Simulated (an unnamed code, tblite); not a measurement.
# The cluster Mo₃N₃: spin states and exact exchange, part 2 of 2

Is the doublet the ground state of the cluster Mo₃N₃? Other spin states are computed and compared level by level.

unnamed code, Gaussian basis; as each input shows. The steps go on from the part before.

### Step 9. Quartet, PBE-QIDH/def2-TZVP

in.yaml

```yaml
crystal:
  periodic: [false, false, false]
  atoms:
    - {symbol: Mo, position_ang: [0.508172, -1.159725, -0.522233]}
    - {symbol: Mo, position_ang: [-1.684935, -0.011953, -0.049138]}
    - {symbol: Mo, position_ang: [1.051593, 1.383509, -0.327735]}
    - {symbol: N, position_ang: [-1.088037, -1.688759, 0.311224]}
    - {symbol: N, position_ang: [-0.634982, 1.547457, 0.265447]}
    - {symbol: N, position_ang: [1.848200, -0.070518, 0.322435]}
basis:
  gaussian: {orbitals: def2-TZVP, initial_orbitals: start.molden}
magnetization: {spin_polarized: true, initial_magnetization: 3}
hamiltonian: {xc: {name: PBE-QIDH}}
scf: {omitted_lower_state_checks: [starts]}
```

Started as:

```sh
> dft run in.yaml --threads 4 --pin off --events-out ev --progress --plain --max-ram 4787MiB
```

Log:

```text
Functional definition: PBE-QIDH
  name "PBE-QIDH"
  cite "Brémond, Sancho-García, Pérez-Jiménez & Adamo, J. Chem. Phys. 141, 031101 (2014) doi:10.1063/1.4890314"
  cite "Perdew, Burke & Ernzerhof, Phys. Rev. Lett. 77, 3865 (1996) doi:10.1103/PhysRevLett.77.3865"
  parameter a = 3^(-1/3)
  parameter c = 1/3
  exchange = (1 - a)*pbe_x + a*exact_x
  correlation = (1 - c)*pbe_c + c*(mp2_os + mp2_ss)
these checks for a lower state are left out or cut short: starts
1686 factors; integrals over basis functions are off by at most 5.2e-4 eV
mean field evaluation 1: about -10001.8021 eV, gradient 1.1e1 eV
mean field evaluation 2: about -10002.8094 eV, gradient 1.6e0 eV
mean field evaluation 4: about -10003.4897 eV, gradient 1.9e0 eV
mean field evaluation 8: about -10003.5552 eV, gradient 6.1e-2 eV
mean field -10003.55540385 eV, -367.6238804381 hartree, gradient 6.0e-6 eV, S^2 5.894485; 0 other end points of the search recorded, 0 dependent functions left out
3 core orbitals not correlated: weight in the atoms' cores, before any rotation towards them, 1.000 or more for the frozen orbitals, at most 0.000 for the correlated occupied ones
reference -10003.55542302 eV, -367.6238811425 hartree; 30, 27 occupied and 180, 183 virtual orbitals, 1686 factors
second order -61.96784541 eV of doubles, -0.00000000 eV of singles
Total energy: -10024.21137149 eV, -368.3829732477 hartree
Checks for a lower state left out: starts
```

It took 30 s on 4 threads of Arm Neoverse V1, shared host; peak memory 0.89 GiB.

From the report: ⟨S²⟩ 5.894 (pure: 3.75). Doubts: spin contamination.

### Step 10. Quartet, LDA/def2-TZVP

Changes to in.yaml since step 9:

```diff
@@ -12,3 +12,4 @@
 magnetization: {spin_polarized: true, initial_magnetization: 3}
-hamiltonian: {xc: {name: PBE-QIDH}}
+hamiltonian: {xc: lda}
 scf: {omitted_lower_state_checks: [starts]}
+output: {orbitals: {seedname: orbitals}}
```

The command is unchanged.

Log:

```text
Functional definition: SPW92
  name "SPW92"
  cite "Dirac, Proc. Camb. Phil. Soc. 26, 376 (1930) doi:10.1017/S0305004100016108"
  cite "Slater, Phys. Rev. 81, 385 (1951) doi:10.1103/PhysRev.81.385"
  cite "Perdew & Wang, Phys. Rev. B 45, 13244 (1992) doi:10.1103/PhysRevB.45.13244"
  exchange = slater_x
  correlation = pw_c
these checks for a lower state are left out or cut short: starts
1389 factors; their error is unknown
mean field evaluation 1: about -9994.7142 eV, gradient 2.5e1 eV
mean field evaluation 2: about -9995.3966 eV, gradient 1.5e0 eV
mean field evaluation 4: about -9995.6628 eV, gradient 2.5e-1 eV
mean field evaluation 8: about -9995.6530 eV, gradient 5.6e-3 eV
mean field -9995.65297740 eV, -367.3334716224 hartree, gradient 1.5e-5 eV, S^2 3.869745; 0 other end points of the search recorded, 0 dependent functions left out
reference -9995.65302913 eV, -367.3334735237 hartree; 33, 30 occupied and 180, 183 virtual orbitals, 1389 factors
Total energy: -9995.65302913 eV, -367.3334735237 hartree
Checks for a lower state left out: starts
```

It took 4.7 s on 4 threads of Arm Neoverse V1, shared host.

From the report: HOMO -4.43 eV, LUMO -3.91 eV (over both spins); ⟨S²⟩ 3.870 (pure: 3.75).

### Step 11. Quartet, CCSD(T)/def2-SVP

Changes to in.yaml since step 10:

```diff
@@ -10,6 +10,6 @@
 basis:
-  gaussian: {orbitals: def2-TZVP, initial_orbitals: start.molden}
+  gaussian: {orbitals: def2-SVP, initial_orbitals: start.molden}
 magnetization: {spin_polarized: true, initial_magnetization: 3}
-hamiltonian: {xc: lda}
-scf: {omitted_lower_state_checks: [starts]}
+correlation: {method: ccsd_t}
+scf: {omitted_lower_state_checks: [starts, cluster_reference]}
 output: {orbitals: {seedname: orbitals}}
```

The command is unchanged.

Log:

```text
Functional definition: HF
  name "HF"
  cite "Fock, Z. Phys. 61, 126 (1930) doi:10.1007/BF01340294"
  parent pbe
  exchange = exact_x
  correlation = 0
these checks for a lower state are left out or cut short: starts, cluster_reference
1406 factors; integrals over basis functions are off by at most 9.8e-4 eV
mean field evaluation 1: about -9944.9712 eV, gradient 1.8e1 eV
mean field evaluation 2: about -9947.7982 eV, gradient 3.0e0 eV
mean field evaluation 4: about -9948.5820 eV, gradient 1.2e0 eV
mean field evaluation 8: about -9949.4713 eV, gradient 2.8e-1 eV
mean field evaluation 16: about -9949.4934 eV, gradient 6.9e-5 eV
mean field -9949.49340321 eV, -365.6371385592 hartree, gradient 3.5e-6 eV, S^2 7.610547; 0 other end points of the search recorded, 0 dependent functions left out
3 core orbitals not correlated: weight in the atoms' cores, before any rotation towards them, 1.000 or more for the frozen orbitals, at most 0.000 for the correlated occupied ones
reference -9949.49340321 eV, -365.6371385592 hartree; 30, 27 occupied and 102, 105 virtual orbitals, 1406 factors
second order -39.29379438 eV of doubles, -0.00000000 eV of singles
cycle   1  -34.76542903 eV  change     4.5e0 eV  update   3.9e-1
cycle   2  -37.57630990 eV  change    -2.8e0 eV  update   1.8e-1
cycle   3  -38.61394014 eV  change    -1.0e0 eV  update   1.3e-1
cycle   4  -39.13711681 eV  change   -5.2e-1 eV  update   8.0e-2
cycle   5  -39.32453267 eV  change   -1.9e-1 eV  update   4.9e-2
cycle   6  -39.46707651 eV  change   -1.4e-1 eV  update   3.4e-2
cycle   7  -39.54700873 eV  change   -8.0e-2 eV  update   2.4e-2
cycle   8  -39.60265131 eV  change   -5.6e-2 eV  update   1.7e-2
cycle   9  -39.63864776 eV  change   -3.6e-2 eV  update   1.1e-2
cycle  10  -39.64459799 eV  change   -6.0e-3 eV  update   8.3e-3
cycle  11  -39.63754555 eV  change    7.1e-3 eV  update   6.0e-3
cycle  12  -39.64931743 eV  change   -1.2e-2 eV  update   4.7e-3
cycle  13  -39.64658204 eV  change    2.7e-3 eV  update   3.5e-3
cycle  14  -39.65491101 eV  change   -8.3e-3 eV  update   2.7e-3
cycle  15  -39.65501687 eV  change   -1.1e-4 eV  update   1.9e-3
cycle  16  -39.65358882 eV  change    1.4e-3 eV  update   1.4e-3
cycle  17  -39.65350911 eV  change    8.0e-5 eV  update   1.1e-3
cycle  18  -39.65293283 eV  change    5.8e-4 eV  update   8.1e-4
cycle  19  -39.65403426 eV  change   -1.1e-3 eV  update   6.4e-4
cycle  20  -39.65532685 eV  change   -1.3e-3 eV  update   5.0e-4
cycle  21  -39.65626874 eV  change   -9.4e-4 eV  update   3.7e-4
cycle  22  -39.65685617 eV  change   -5.9e-4 eV  update   2.7e-4
cycle  23  -39.65723393 eV  change   -3.8e-4 eV  update   2.1e-4
cycle  24  -39.65729211 eV  change   -5.8e-5 eV  update   1.5e-4
cycle  25  -39.65740246 eV  change   -1.1e-4 eV  update   1.0e-4
cycle  26  -39.65743879 eV  change   -3.6e-5 eV  update   7.2e-5
cycle  27  -39.65748394 eV  change   -4.5e-5 eV  update   5.4e-5
cycle  28  -39.65752822 eV  change   -4.4e-5 eV  update   4.0e-5
perturbative correction -3.10672291 eV, -0.1141699613 hartree
WARN: the results are in doubt because among natural orbitals the method converges to other amplitudes
Total energy: -9992.25765434 eV, -367.2086958016 hartree
In doubt: among natural orbitals the method converges to other amplitudes
Checks for a lower state left out: starts, cluster_reference
```

It took 7.9 min on 4 threads of Arm Neoverse V1, shared host; peak memory 4 GiB.

Report: Hartree-Fock HOMO -7.06 eV, LUMO -0.39 eV (over both spins); ⟨S²⟩ 7.611 (pure: 3.75); T1 0.093. Doubts: state flagged by the program, large T1 diagnostic, spin contamination.

### Step 12. Quartet, MP2/def2-TZVP

Changes to in.yaml since step 11:

```diff
@@ -10,6 +10,6 @@
 basis:
-  gaussian: {orbitals: def2-SVP, initial_orbitals: start.molden}
+  gaussian: {orbitals: def2-TZVP, initial_orbitals: start.molden}
 magnetization: {spin_polarized: true, initial_magnetization: 3}
-correlation: {method: ccsd_t}
-scf: {omitted_lower_state_checks: [starts, cluster_reference]}
+correlation: {method: mp2}
+scf: {omitted_lower_state_checks: [starts]}
 output: {orbitals: {seedname: orbitals}}
```

Launched as before.

Log:

```text
Functional definition: HF
  name "HF"
  cite "Fock, Z. Phys. 61, 126 (1930) doi:10.1007/BF01340294"
  parent pbe
  exchange = exact_x
  correlation = 0
these checks for a lower state are left out or cut short: starts
1686 factors; integrals over basis functions are off by at most 5.2e-4 eV
mean field evaluation 1: about -9953.1246 eV, gradient 1.9e1 eV
mean field evaluation 2: about -9955.9803 eV, gradient 3.2e0 eV
mean field evaluation 4: about -9956.5231 eV, gradient 1.2e0 eV
mean field evaluation 8: about -9956.8899 eV, gradient 5.0e-1 eV
mean field evaluation 16: about -9956.8978 eV, gradient 1.0e-5 eV
mean field -9956.89781687 eV, -365.9092457421 hartree, gradient 2.6e-6 eV, S^2 7.584499; 0 other end points of the search recorded, 0 dependent functions left out
3 core orbitals not correlated: weight in the atoms' cores, before any rotation towards them, 1.000 or more for the frozen orbitals, at most 0.000 for the correlated occupied ones
reference -9956.89781687 eV, -365.9092457421 hartree; 30, 27 occupied and 180, 183 virtual orbitals, 1686 factors
second order -49.01281977 eV of doubles, -0.00000000 eV of singles
Total energy: -10005.91063663 eV, -367.7104336464 hartree
Checks for a lower state left out: starts
```

Wall time 21 s (4 threads of Arm Neoverse V1, shared host); peak memory 0.84 GiB.

Hartree-Fock HOMO -7.07 eV, LUMO -0.35 eV (over both spins); ⟨S²⟩ 7.584 (pure: 3.75). Doubts: spin contamination.

### Step 13. Quartet less doublet

The doublet's energies are those of its earlier runs, whose logs aren't repeated here.

| level | quartet less doublet (kcal/mol) | time |
| --- | --- | --- |
| GFN1-xTB | +16.7 | – |
| GFN2-xTB | +23.8 | – |
| HF/def2-TZVP† | +22.0 |  |
| LDA/def2-TZVP† | -16.6 | 15 s |
| PBE-D4/def2-TZVP† | -10.2 | 19 s |
| r2SCAN-D4/def2-TZVP† | -2.5 | 98 s |
| PBE0-D4/def2-TZVP† | 0.0 | 65 s |
| PBE-QIDH/def2-TZVP† | +1.2 | 58 s |
| MP2/def2-TZVP† | +55.8 | 35 s |

Times add the two runs. † marks a level with a doubtful state (flagged, unstable, out of aufbau order, or strongly spin-contaminated); such levels are left out of the summary. Tight binding without a spin term can't rank spin states.

### Step 14. Outcome

The summary covers parts 1 to 2.

| quantity | value |
| --- | --- |
| quartet less doublet | no functional free of doubt |

In words: At every functional the quartet or the doublet is doubtful (⟨S²⟩ up to 5.89 against 3.75: these determinants mix in higher spin), so no splitting is quoted. These are electronic energies, without zero-point motion, entropy or surroundings.
